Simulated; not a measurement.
# WAuS4: from a guess to a relaxed structure, part 2 of 3

The task: take a trial cell of WAuS4 to zero force and stress.

DFT PBE, scalar-relativistic, plane waves, PAW.

## 3. A loose first relaxation

Input file input.yaml:

```yaml
crystal:
  lattice:
    - [3.99403604, 0.0, 0.0]
    - [-1.99701802, 3.45893668, 0.0]
    - [0.0, 0.0, 8.11913264]
  atoms:
    - { symbol: W, position: [0.0, 0.0, 0.5] }
    - { symbol: S, position: [0.33333333, 0.66666667, 0.75959003] }
    - { symbol: S, position: [0.33333333, 0.66666667, 0.24040997] }
    - { symbol: S, position: [0.66666667, 0.33333333, 0.75959003] }
    - { symbol: S, position: [0.66666667, 0.33333333, 0.24040997] }
    - { symbol: Au, position: [0.0, 0.0, 0.0] }
basis:
  ecutwfc: 420
kpoints:
  mp_grid: { grid: [6, 6, 2] }
hamiltonian:
  xc: pbe
scf:
  occupations: { method: gaussian, width: 0.1 }
  lower_state_search: "off"
output:
  forces: true
  stress: true
  eigenvalues: true
relax:
  adjacent_minimum: "off"
  f_tol: 0.04
  max_steps: 70
  cell: { stress_tol: 0.4 }
```

Launch:

```console
$ dft run input.yaml --threads 1 --pin off --max-ram 2048MiB --backend cpu --events-out ev --progress --plain --runs-dir out
```

Output:

```text
Warning: RAYON_NUM_THREADS=1 ignored (pool sized by the plan → 1); use --threads N
Engine: dft, x86_64-unknown-linux-gnu
Pseudopotentials: kind: paw
Pseudopotential: W, paw, valence charge 14, recommended cutoff 420 eV (normal), W.paw
Pseudopotential: S, paw, valence charge 6, recommended cutoff 420 eV (normal), S.paw
Pseudopotential: Au, paw, valence charge 19, recommended cutoff 420 eV (normal), Au.paw
Functional definition: PBE
  parameter kappa = 0.804
  parameter beta = 0.06672455060314922
  exchange = pbe_x(kappa = kappa, mu = beta*pi^2/3)
  correlation = pbe_c(beta = beta)
Crystal: 6 atoms, lattice volume = 112.167 Å³
Basis set: ecut = 420 eV, 2187 PW (Γ), exchange–correlation on 54×54×120 points (8 copies of the dense FFT grid, shifted against one another)
Bands: 35, of which v1, the nominal top of the filled ones, is band 29 counted from 1 (28 counted from 0)
Symmetry: 24 space group operations
Space group: P6/mmm (ITA 191), of the structure as read, at distance tolerance 4.8e-5 Å
k-points: 14 of 72
Non-local potential: W, projectors of the file, l = 0: 3, l = 1: 2, l = 2: 2, l = 3: 1
Non-local potential: S, projectors of the file, l = 0: 2, l = 1: 2, l = 2: 2
Non-local potential: Au, projectors of the file, l = 0: 3, l = 1: 2, l = 2: 2, l = 3: 1
PAW form: soft (Blöchl's): semilocal exchange-correlation on the pseudo side does not see the compensation charge
PAW one-centre angular grid: W, 590 points (default); XC on 64 Gauss nodes
PAW one-centre angular grid: S, 110 points (default); XC on 64 Gauss nodes
PAW one-centre angular grid: Au, 590 points (default); XC on 64 Gauss nodes
Initial density: superposition of atomic densities (neutral atoms: chi_scale 0, normalization atom), corrected by the library's trained network
Initial wavefunctions: pseudopotential atomic-orbital guess
Functional: x = pbe(κ = 0.804, μ = 0.2195149727645171), c = pbe(β = 0.06672455060314922)
SCF iter   1: F=—  HF=-27132.651673 eV  |F-HF|=—  |Δ(HF+E_count)|=         —  Δρ=7.80e-3  dr2=1.50e-1  ethr=1.77e-3  ⟨swp⟩=6.0  Hψ=1933  notcnv=0
preconditioner: auto → Kerker (q_TF=auto, 2.437 Å⁻¹)  [metal: Δε(μ)=0.004 eV  Ē_g=6.664 eV  σ=0.100 eV  W_gap=0.02  n_scr=36 (ndim 8)  ℏωp=22.5 eV  f_vac=0.000  D(μ)=7.35/eV (n_scr^D=68)]
SCF iter   2: F=—  HF=-27132.643737 eV  |F-HF|=—  |Δ(HF+E_count)|=   7.94e-3  Δρ=3.75e-3  dr2=3.84e-2  ethr=2.64e-4  ⟨swp⟩=1.0  Hψ=602  notcnv=0
SCF iter   3: F=—  HF=-27132.642345 eV  |F-HF|=—  |Δ(HF+E_count)|=   1.39e-3  Δρ=7.57e-4  dr2=1.45e-3  ethr=6.74e-5  ⟨swp⟩=1.1  Hψ=487  notcnv=0
SCF iter   4: F=—  HF=-27132.642373 eV  |F-HF|=—  |Δ(HF+E_count)|=   2.79e-5  Δρ=2.15e-4  dr2=8.37e-5  ethr=2.55e-6  ⟨swp⟩=1.5  Hψ=492  notcnv=0
SCF iter   5: F=—  HF=-27132.642228 eV  |F-HF|=—  |Δ(HF+E_count)|=   1.45e-4  Δρ=6.43e-5  dr2=9.34e-6  ethr=1.47e-7  ⟨swp⟩=2.1  Hψ=680  notcnv=0
SCF iter   6: F=—  HF=-27132.642229 eV  |F-HF|=—  |Δ(HF+E_count)|=   5.93e-7  Δρ=2.44e-5  dr2=1.51e-6  ethr=1.64e-8  ⟨swp⟩=2.0  Hψ=680  notcnv=0
SCF iter   7: F=-27132.642229 eV  HF=-27132.642229 eV  |F-HF|=1.47e-8  |Δ(HF+E_count)|=   1.44e-7  Δρ=8.11e-6  dr2=8.46e-8  ethr=1.75e-10  ⟨swp⟩=4.8  Hψ=2001  notcnv=0
SCF 1 converged in 7 iterations: F = -27132.642229 eV  dr2 = 8.46e-8
relax step   1: F+E_penalty+E_count = -27132.64222864 eV  Δ(F+E_penalty+E_count) = +0.000e0 eV  max|allowed force component| = 1.437e0 eV/Å  Δτ_max = 0.0000 Å  P = -2.914 GPa  Ω = 112.167 Å³  (7 SCF iters, dr2 threshold 1.00e-7 eV, accepted)
Crystal: 6 atoms, lattice volume = 108.155 Å³
Basis set: ecut = 420 eV, 2125 PW (Γ), exchange–correlation on 54×54×120 points (8 copies of the dense FFT grid, shifted against one another)
Initial density: handed on by an earlier stage of this run
Initial wavefunctions: those handed on with the density
iter 1 solved again at ethr=3.19e-4 eV; its pass at ethr=3.10e-3 eV (dr2=1.82e-1 eV) is discarded
SCF iter   1: F=—  HF=-27134.127543 eV  |F-HF|=—  |Δ(HF+E_count)|=         —  Δρ=1.08e-2  dr2=1.82e-1  ethr=3.19e-4  ⟨swp⟩=1.0  Hψ=2466  notcnv=0
preconditioner: auto → Kerker (q_TF=auto, 2.452 Å⁻¹)  [metal: Δε(μ)=0.019 eV  Ē_g=6.919 eV  σ=0.100 eV  W_gap=0.11  n_scr=36 (ndim 8)  ℏωp=22.9 eV  f_vac=0.000  D(μ)=7.34/eV (n_scr^D=68)]
SCF iter   2: F=—  HF=-27134.114325 eV  |F-HF|=—  |Δ(HF+E_count)|=   1.32e-2  Δρ=5.20e-3  dr2=3.67e-2  ethr=3.19e-4  ⟨swp⟩=1.0  Hψ=490  notcnv=0
SCF iter   3: F=—  HF=-27134.112137 eV  |F-HF|=—  |Δ(HF+E_count)|=   2.19e-3  Δρ=8.82e-4  dr2=4.84e-4  ethr=6.44e-5  ⟨swp⟩=1.7  Hψ=503  notcnv=0
SCF iter   4: F=—  HF=-27134.112323 eV  |F-HF|=—  |Δ(HF+E_count)|=   1.85e-4  Δρ=1.51e-4  dr2=3.02e-5  ethr=8.49e-7  ⟨swp⟩=2.1  Hψ=720  notcnv=0
SCF iter   5: F=—  HF=-27134.112327 eV  |F-HF|=—  |Δ(HF+E_count)|=   4.24e-6  Δρ=3.78e-5  dr2=1.66e-6  ethr=5.29e-8  ⟨swp⟩=2.0  Hψ=709  notcnv=0
SCF iter   6: F=-27134.112327 eV  HF=-27134.112327 eV  |F-HF|=1.75e-7  |Δ(HF+E_count)|=   9.51e-8  Δρ=1.13e-5  dr2=2.69e-7  ethr=1.05e-9  ⟨swp⟩=5.4  Hψ=1963  notcnv=0
the search or the solves at the SCF's close seem to have found levels that the self-consistency loop had missed (the run counts 1). By its estimate they hold under 1e-12 electrons; where the run keeps them, the occupations were computed again with them
SCF 2 converged in 6 iterations: F = -27134.112327 eV  dr2 = 2.69e-7
relax step   2: F+E_penalty+E_count = -27134.11232689 eV  Δ(F+E_penalty+E_count) = -1.470e0 eV  max|allowed force component| = 1.445e0 eV/Å  Δτ_max = 0.1637 Å  P = -2.452 GPa  Ω = 108.155 Å³  energy of the carried Pulay correction = +5.228e-4 eV  (6 SCF iters, dr2 threshold 6.00e-7 eV, accepted)
Crystal: 6 atoms, lattice volume = 104.890 Å³
Basis set: ecut = 420 eV, 2017 PW (Γ), exchange–correlation on 54×54×120 points (8 copies of the dense FFT grid, shifted against one another)
iter 1 solved again at ethr=3.51e-4 eV; its pass at ethr=3.10e-3 eV (dr2=2.00e-1 eV) is discarded
SCF iter   1: F=—  HF=-27135.411559 eV  |F-HF|=—  |Δ(HF+E_count)|=         —  Δρ=1.03e-2  dr2=1.97e-1  ethr=3.51e-4  ⟨swp⟩=1.1  Hψ=2491  notcnv=0
preconditioner: auto → Kerker (q_TF=auto, 2.465 Å⁻¹)  [metal: Δε(μ)=0.007 eV  Ē_g=7.096 eV  σ=0.100 eV  W_gap=0.04  n_scr=22 (ndim 8)  ℏωp=23.2 eV  f_vac=0.000  D(μ)=7.27/eV (n_scr^D=80)]
SCF iter   2: F=—  HF=-27135.401857 eV  |F-HF|=—  |Δ(HF+E_count)|=   9.70e-3  Δρ=5.20e-3  dr2=6.33e-2  ethr=3.46e-4  ⟨swp⟩=1.0  Hψ=490  notcnv=0
SCF iter   3: F=—  HF=-27135.397243 eV  |F-HF|=—  |Δ(HF+E_count)|=   4.61e-3  Δρ=7.17e-4  dr2=2.27e-3  ethr=1.11e-4  ⟨swp⟩=1.1  Hψ=491  notcnv=0
SCF iter   4: F=—  HF=-27135.397025 eV  |F-HF|=—  |Δ(HF+E_count)|=   2.19e-4  Δρ=2.84e-4  dr2=1.69e-4  ethr=3.99e-6  ⟨swp⟩=2.0  Hψ=594  notcnv=0
SCF iter   5: F=—  HF=-27135.397077 eV  |F-HF|=—  |Δ(HF+E_count)|=   5.26e-5  Δρ=7.82e-5  dr2=1.41e-5  ethr=2.96e-7  ⟨swp⟩=2.0  Hψ=674  notcnv=0
SCF iter   6: F=-27135.397078 eV  HF=-27135.397078 eV  |F-HF|=1.35e-7  |Δ(HF+E_count)|=   1.19e-6  Δρ=1.75e-5  dr2=5.22e-7  ethr=1.05e-9  ⟨swp⟩=4.1  Hψ=2153  notcnv=0
the search or the solves at the SCF's close seem to have found levels that the self-consistency loop had missed (the run counts 2). By its estimate they hold under 1e-12 electrons; where the run keeps them, the occupations were computed again with them
SCF 3 converged in 6 iterations: F = -27135.397078 eV  dr2 = 5.22e-7
relax step   3: F+E_penalty+E_count = -27135.39707847 eV  Δ(F+E_penalty+E_count) = -1.285e0 eV  max|allowed force component| = 1.160e0 eV/Å  Δτ_max = 0.1505 Å  P = -0.974 GPa  Ω = 104.890 Å³  energy of the carried Pulay correction = +9.625e-4 eV  (6 SCF iters, dr2 threshold 6.00e-7 eV, accepted)
[... from here on, the SCF cycles and remarks between the steps are left out ...]
relax step   4: F+E_penalty+E_count = -27136.36038074 eV  Δ(F+E_penalty+E_count) = -9.633e-1 eV  max|allowed force component| = 6.108e-1 eV/Å  Δτ_max = 0.1219 Å  P = -0.470 GPa  Ω = 103.124 Å³  energy of the carried Pulay correction = +1.206e-3 eV  (7 SCF iters, dr2 threshold 6.00e-7 eV, accepted)
relax step   5: F+E_penalty+E_count = -27136.95937078 eV  Δ(F+E_penalty+E_count) = -5.990e-1 eV  max|allowed force component| = 8.809e-1 eV/Å  Δτ_max = 0.0231 Å  P = -1.160 GPa  Ω = 101.146 Å³  energy of the carried Pulay correction = +1.483e-3 eV  (7 SCF iters, dr2 threshold 6.00e-7 eV, accepted)
relax step   6: F+E_penalty+E_count = -27137.63167464 eV  Δ(F+E_penalty+E_count) = -6.723e-1 eV  max|allowed force component| = 3.111e-1 eV/Å  Δτ_max = 0.0495 Å  P = +1.129 GPa  Ω = 97.923 Å³  energy of the carried Pulay correction = +1.947e-3 eV  (6 SCF iters, dr2 threshold 6.00e-7 eV, accepted)
relax step   7: F+E_penalty+E_count = -27137.76902304 eV  Δ(F+E_penalty+E_count) = -1.373e-1 eV  max|allowed force component| = 2.564e-1 eV/Å  Δτ_max = 0.0037 Å  P = +0.728 GPa  Ω = 98.051 Å³  energy of the carried Pulay correction = +1.928e-3 eV  (7 SCF iters, dr2 threshold 6.00e-7 eV, accepted)
relax step   8: F+E_penalty+E_count = -27137.78052944 eV  Δ(F+E_penalty+E_count) = -1.151e-2 eV  max|allowed force component| = 1.667e-2 eV/Å  Δτ_max = 0.0335 Å  P = -1.025 GPa  Ω = 98.716 Å³  energy of the carried Pulay correction = +1.831e-3 eV  (6 SCF iters, dr2 threshold 6.00e-7 eV, accepted)
relax step   9: F+E_penalty+E_count = -27137.78492399 eV  Δ(F+E_penalty+E_count) = -4.395e-3 eV  max|allowed force component| = 1.551e-2 eV/Å  Δτ_max = 0.0074 Å  P = +0.415 GPa  Ω = 97.364 Å³  energy of the carried Pulay correction = +2.029e-3 eV  (6 SCF iters, dr2 threshold 6.00e-7 eV, accepted)
relax step  10: F+E_penalty+E_count = -27137.78915042 eV  Δ(F+E_penalty+E_count) = -4.226e-3 eV  max|allowed force component| = 7.420e-2 eV/Å  Δτ_max = 0.0041 Å  P = +0.304 GPa  Ω = 97.515 Å³  energy of the carried Pulay correction = +2.007e-3 eV  (6 SCF iters, dr2 threshold 6.00e-7 eV, accepted)
relax step  11: F+E_penalty+E_count = -27137.79480987 eV  Δ(F+E_penalty+E_count) = -5.659e-3 eV  max|allowed force component| = 1.173e-2 eV/Å  Δτ_max = 0.0075 Å  P = +0.465 GPa  Ω = 97.217 Å³  energy of the carried Pulay correction = +2.050e-3 eV  (6 SCF iters, dr2 threshold 6.00e-7 eV, accepted)
relax step  12: F+E_penalty+E_count = -27137.79562252 eV  Δ(F+E_penalty+E_count) = -8.126e-4 eV  max|allowed force component| = 2.439e-3 eV/Å  Δτ_max = 0.0066 Å  P = +0.101 GPa  Ω = 97.639 Å³  energy of the carried Pulay correction = +1.988e-3 eV  (6 SCF iters, dr2 threshold 6.00e-7 eV, accepted)
Basis set: ecut = 420 eV, 1921 PW (Γ), exchange–correlation on 60×60×80 points (8 copies of the dense FFT grid, shifted against one another)
Initial wavefunctions: pseudopotential atomic-orbital guess (no wavefunctions were taken with the density)
iter 1 solved again at ethr=1.79e-7 eV; its pass at ethr=3.10e-3 eV (dr2=1.02e-4 eV) is discarded
SCF iter   1: F=—  HF=-27137.791958 eV  |F-HF|=—  |Δ(HF+E_count)|=         —  Δρ=1.02e-3  dr2=3.22e-5  ethr=1.79e-7  ⟨swp⟩=3.0  Hψ=3366  notcnv=0
preconditioner: auto → Resta (q_TF=auto, 2.494 Å⁻¹)  ε∞=11.1  [insulator: Δε(μ)=0.247 eV  Ē_g=7.588 eV  σ=0.100 eV  W_gap=0.92  n_scr=22 (ndim 8)  ℏωp=24.1 eV  f_vac=0.000  D(μ)=0.61/eV (n_scr^D=0)  ε∞_Penn≈11.1]
SCF iter   2: F=—  HF=-27137.797442 eV  |F-HF|=—  |Δ(HF+E_count)|=   5.48e-3  Δρ=5.16e-4  dr2=7.62e-6  ethr=5.66e-8  ⟨swp⟩=2.0  Hψ=741  notcnv=0
SCF iter   3: F=—  HF=-27137.799196 eV  |F-HF|=—  |Δ(HF+E_count)|=   1.75e-3  Δρ=3.64e-5  dr2=1.30e-7  ethr=1.34e-8  ⟨swp⟩=2.0  Hψ=723  notcnv=0
SCF iter   4: F=—  HF=-27137.799208 eV  |F-HF|=—  |Δ(HF+E_count)|=   1.23e-5  Δρ=3.62e-6  dr2=1.54e-8  ethr=2.28e-10  ⟨swp⟩=2.0  Hψ=885  notcnv=0
iter 5 did not close the SCF: its close was put off for the readings that it lacked (scf_convergence_deferred on its scf_iter line)
SCF iter   5: F=-27137.799208 eV  HF=-27137.799208 eV  |F-HF|=5.09e-10  |Δ(HF+E_count)|=   8.09e-9  Δρ=1.18e-6  dr2=3.32e-9  ethr=2.70e-11  ⟨swp⟩=2.3  Hψ=692  notcnv=0
SCF iter   6: F=-27137.799208 eV  HF=-27137.799208 eV  |F-HF|=1.09e-10  |Δ(HF+E_count)|=  4.18e-10  Δρ=5.36e-7  dr2=6.01e-10  ethr=5.82e-12  ⟨swp⟩=2.6  Hψ=1588  notcnv=0
SCF 13 converged in 6 iterations: F = -27137.799208 eV  dr2 = 6.01e-10
relax step  13: F+E_penalty+E_count = -27137.79920810 eV  Δ(F+E_penalty+E_count) = -3.586e-3 eV  max|allowed force component| = 2.889e-3 eV/Å  Δτ_max = 0.0000 Å  P = +0.169 GPa  Ω = 97.639 Å³  stress off target by 2.90e-1 GPa  SCF on the basis re-selected at this cell (its energy is not comparable with the rows above)  (6 SCF iters)
basis re-selected at this cell: Δ(F+E_penalty+E_count) = -3.586e-3 eV, ΔP = +0.068 GPa vs the last step (what re-selecting the basis moved, of the pressure what is left beyond the Pulay correction that the steps carried, after the strain that the cell walked since its last selection, with what the two solves' SCF thresholds leave and, on support functions, any second-order correction that the steps lacked; it is no measure of the basis error at this ecutwfc). The dense FFT grid was sized anew with the basis: this SCF ran on 30×30×40 points, the steps before it on 27×27×60, so part of this shift can come from that change (see relax.cell in the input reference). This SCF's stress stands 2.90e-1 GPa from its target on what of the cell is left free (relax.cell.stress_tol is 4.00e-1 GPa) and its largest allowed force component is 2.89e-3 eV/Å (relax.f_tol is 4.00e-2 eV/Å): within both
SCF converged after 6 iterations
Free energy (F): -27137.799208 eV
Harris-Foulkes:  -27137.799208 eV  (|F-HF|=1.09e-10)
Internal energy: -27137.796186 eV  (E = F + TS)
E sigma→0 (E₀):  -27137.797697 eV
Entropy (-TS):   -0.003022 eV (-0.504 meV/atom)
Fermi energy:    13.583255 eV
--- Per-component energies (eV) ---
  E_band       = -395.224711
  E_kinetic    = 1478.770197
  E_local      = -3658.342496  (includes V_loc(G=0)·N_el)
  E_nonlocal   = 193.499915
  E_hartree    = 1480.057947
  E_xc         = -881.221518
  E_vxc        = -861.327928  (∫ρ·V_xc dr)
  E_paw        = -20670.503629  (= ΣΔE_a)
  E_vpaw       = -507.942676  (= ΣTr[D̂ρ^β])
  E_aug_tail   = 0.001417  (compensation charges beyond the density's cutoff)
  E_ewald      = -5080.058018
  E_smearing   = -0.003022  (= −TS)
  E_closure    = 0.000000  (closes the sum)
  Σ components = -27137.799208   (vs F -27137.799208, Δ=0.00e0)
--- Forces (eV/Å), atoms counted from 1 ---
  atom   1  W      0.00000000     0.00000000     0.00000000
  atom   2  S      0.00000000    -0.00000000    -0.00288910
  atom   3  S      0.00000000    -0.00000000     0.00288910
  atom   4  S     -0.00000000     0.00000000    -0.00288910
  atom   5  S      0.00000000     0.00000000     0.00288910
  atom   6  Au     0.00000000     0.00000000     0.00000000
  max |Σ_I F_I| component: 1.85e-17 eV/Å
--- Stress (GPa, compression-positive) ---
        0.289938      -0.000000       0.000000
        0.000000       0.289938       0.000000
        0.000000       0.000000      -0.073280
  P = ⅓ Tr σ = 0.1689 GPa (1.689 kbar)
--- Band table (eV; the first three rows and the last of 14) ---
  k-point 0: bands = ["-90.9934", "-61.4072", "-42.5499", "-42.4077", "-42.4077", "-25.7425", "-25.7425", "-25.2613", "-4.0043", "-1.1226", "0.9808", "3.8630", "5.1367", "5.7894", "5.7894", "8.6669", "8.6669", "8.8856", "8.8856", "9.0832", "9.9059", "10.4109", "10.4109", "10.5603", "10.5603", "12.0238", "12.0238", "13.0725", "13.3288", "14.5196", "14.5196", "15.6307", "16.2608", "17.2673", "17.2673"]
  k-point 1: bands = ["-90.9934", "-61.4072", "-42.5497", "-42.4077", "-42.4077", "-25.7425", "-25.7425", "-25.2636", "-3.8712", "-1.4999", "1.0599", "3.6140", "5.9445", "5.9445", "6.6705", "8.0366", "8.0366", "9.1603", "9.2700", "9.2700", "9.9903", "9.9903", "10.3807", "10.7262", "11.0804", "11.0804", "12.1552", "12.1552", "12.8896", "14.4418", "14.4418", "14.8937", "15.6359", "16.4133", "16.7566"]
  k-point 2: bands = ["-90.9934", "-61.4072", "-42.5499", "-42.4078", "-42.4077", "-25.7453", "-25.7431", "-25.2609", "-3.7737", "-0.9720", "0.3652", "3.2462", "5.3914", "5.8235", "6.5519", "7.7109", "8.2644", "8.7133", "9.0859", "10.0261", "10.1084", "10.3407", "10.3416", "10.6821", "11.0741", "11.9281", "12.2102", "13.4247", "13.4512", "14.8994", "14.9081", "15.6874", "16.0012", "16.0516", "17.0134"]
  k-point 13: bands = ["-90.9934", "-61.4071", "-42.5496", "-42.4080", "-42.4080", "-25.7502", "-25.7502", "-25.2617", "-1.9113", "-1.9113", "0.2679", "0.2679", "4.6258", "6.4336", "7.8297", "7.8297", "9.7631", "9.7631", "9.8307", "9.8307", "10.2259", "11.1062", "11.1062", "11.3055", "11.3055", "12.0394", "12.4409", "12.4409", "13.4256", "14.1030", "14.1030", "14.5950", "14.8155", "15.6795", "15.6795"]
--- Relaxed structure (12 steps of the walk, 12 accepted, 1 SCFs on fresh bases) ---
  F+E_penalty+E_count = -27137.79920810 eV   max|allowed force component| = 2.889e-3 eV/Å   (the final SCF, on the basis selected at the relaxed cell)
  cell:  # Å, volume = 97.6387 Å³
    - [4.3846847276854835, 0.0, 0.0]
    - [-2.1923423638427417, 3.797248361761282, 0.0]
    - [0.0, 0.0, 5.864279607049833]
  atoms:
    - { symbol: W, position: [1.9085528162480897e-34, -8.709639544415653e-35, 0.5] }
    - { symbol: S, position: [0.3333333333333333, 0.6666666666666666, 0.7011300823692593] }
    - { symbol: S, position: [0.3333333333333333, 0.6666666666666666, 0.29886991763074094] }
    - { symbol: S, position: [0.6666666666666666, 0.3333333333333333, 0.7011300823692593] }
    - { symbol: S, position: [0.6666666666666666, 0.3333333333333333, 0.29886991763074094] }
    - { symbol: Au, position: [1.6420824822388955e-36, -4.359653090489966e-35, 9.7926912690028e-19] }
```

Run time: 17 s. Hardware: 1 thread of AMD EPYC 9R45 (Zen 5), shared host; peak memory 0.47 GiB.

The steps of the relaxation:

| step | energy from step 1 (eV/cell) | largest force component (eV/Å) | pressure (GPa) | volume (Å³) |
| --- | --- | --- | --- | --- |
| 1 | 0.0000 | 1.4369 | -2.91 | 112.17 |
| 2 | -1.4701 | 1.4445 | -2.45 | 108.15 |
| 3 | -2.7548 | 1.1603 | -0.97 | 104.89 |
| 4 | -3.7182 | 0.6108 | -0.47 | 103.12 |
| 5 | -4.3171 | 0.8809 | -1.16 | 101.15 |
| 6 | -4.9894 | 0.3111 | 1.13 | 97.92 |
| 7 | -5.1268 | 0.2564 | 0.73 | 98.05 |
| 8 | -5.1383 | 0.0167 | -1.03 | 98.72 |
| 9 | -5.1427 | 0.0155 | 0.41 | 97.36 |
| 10 | -5.1469 | 0.0742 | 0.30 | 97.51 |
| 11 | -5.1526 | 0.0117 | 0.46 | 97.22 |
| 12 | -5.1534 | 0.0024 | 0.10 | 97.64 |
| 13 | -5.1570 | 0.0029 | 0.17 | 97.64 |

Step 1 is the start. Step 13 repeats the geometry before it on a plane-wave basis chosen anew for that cell, so its energy need not be comparable with the rows above.

|  | before | after | change |
| --- | --- | --- | --- |
| a (Å) | 3.994 | 4.385 | +9.8 % |
| b (Å) | 3.994 | 4.385 | +9.8 % |
| c (Å) | 8.119 | 5.864 | -27.8 % |
| volume (Å³/atom) | 18.69 | 16.27 | -13.0 % |
| shortest distance (Å) | 2.306 | 2.359 | +2.3 % |
| space group (0.01 Å) | P6/mmm | P6/mmm | same |

The run keeps the 24 symmetry operations of the start, so it could not have lowered the symmetry.

## 4. Coarse relaxation, continued

The end of the coarse run is made exact in the group found at a tolerance of 0.06 Å and reduced to its primitive cell.

Input file input.yaml:

```yaml
crystal:
  lattice:
    - [4.3846847277, 0.0, 0.0]
    - [-2.1923423638, 3.7972483618, 0.0]
    - [0.0, 0.0, 5.864279607]
  atoms:
    - { symbol: W, position: [0.0, 0.0, 0.5] }
    - { symbol: S, position: [0.3333333333, 0.6666666667, 0.7011300824] }
    - { symbol: S, position: [0.3333333333, 0.6666666667, 0.2988699176] }
    - { symbol: S, position: [0.6666666667, 0.3333333333, 0.7011300824] }
    - { symbol: S, position: [0.6666666667, 0.3333333333, 0.2988699176] }
    - { symbol: Au, position: [0.0, 0.0, 0.0] }
basis:
  ecutwfc: 420
kpoints:
  mp_grid: { grid: [6, 6, 4] }
hamiltonian:
  xc: pbe
scf:
  occupations: { method: gaussian, width: 0.1 }
  lower_state_search: "off"
output:
  forces: true
  stress: true
  eigenvalues: true
relax:
  adjacent_minimum: "off"
  f_tol: 0.04
  max_steps: 70
  cell: { stress_tol: 0.4 }
```

Launch:

```console
$ dft run input.yaml --threads 1 --pin off --max-ram 2048MiB --backend cpu --events-out ev --progress --plain --runs-dir out
```

Output, cut to the lines that bear on the results:

```text
[...]
relax step   4: F+E_penalty+E_count = -27137.65552555 eV  Δ(F+E_penalty+E_count) = -1.538e-4 eV  max|allowed force component| = 6.425e-3 eV/Å  Δτ_max = 0.0000 Å  P = -0.087 GPa  Ω = 98.670 Å³  stress off target by 1.20e-1 GPa  SCF on the basis re-selected at this cell (its energy is not [...]
SCF converged after 6 iterations
Free energy (F): -27137.655526 eV
[...]
E sigma→0 (E₀):  -27137.650251 eV
[...]
    - { symbol: S, position: [0.33333333333333337, 0.6666666666666667, 0.6977403872204505] }
    - { symbol: S, position: [0.33333333333333337, 0.6666666666666667, 0.30225961277954944] }
    - { symbol: S, position: [0.6666666666666667, 0.33333333333333337, 0.6977403872204505] }
    - { symbol: S, position: [0.6666666666666667, 0.33333333333333337, 0.30225961277954944] }
    - { symbol: Au, position: [-5.194234989211637e-35, 1.69063644762372e-35, 9.860395434909141e-20] }
```

Run time: 5.9 s. Hardware: 1 thread of AMD EPYC 9R45 (Zen 5), shared host; peak memory 0.48 GiB.

(Part 2 of 3 ends here.)
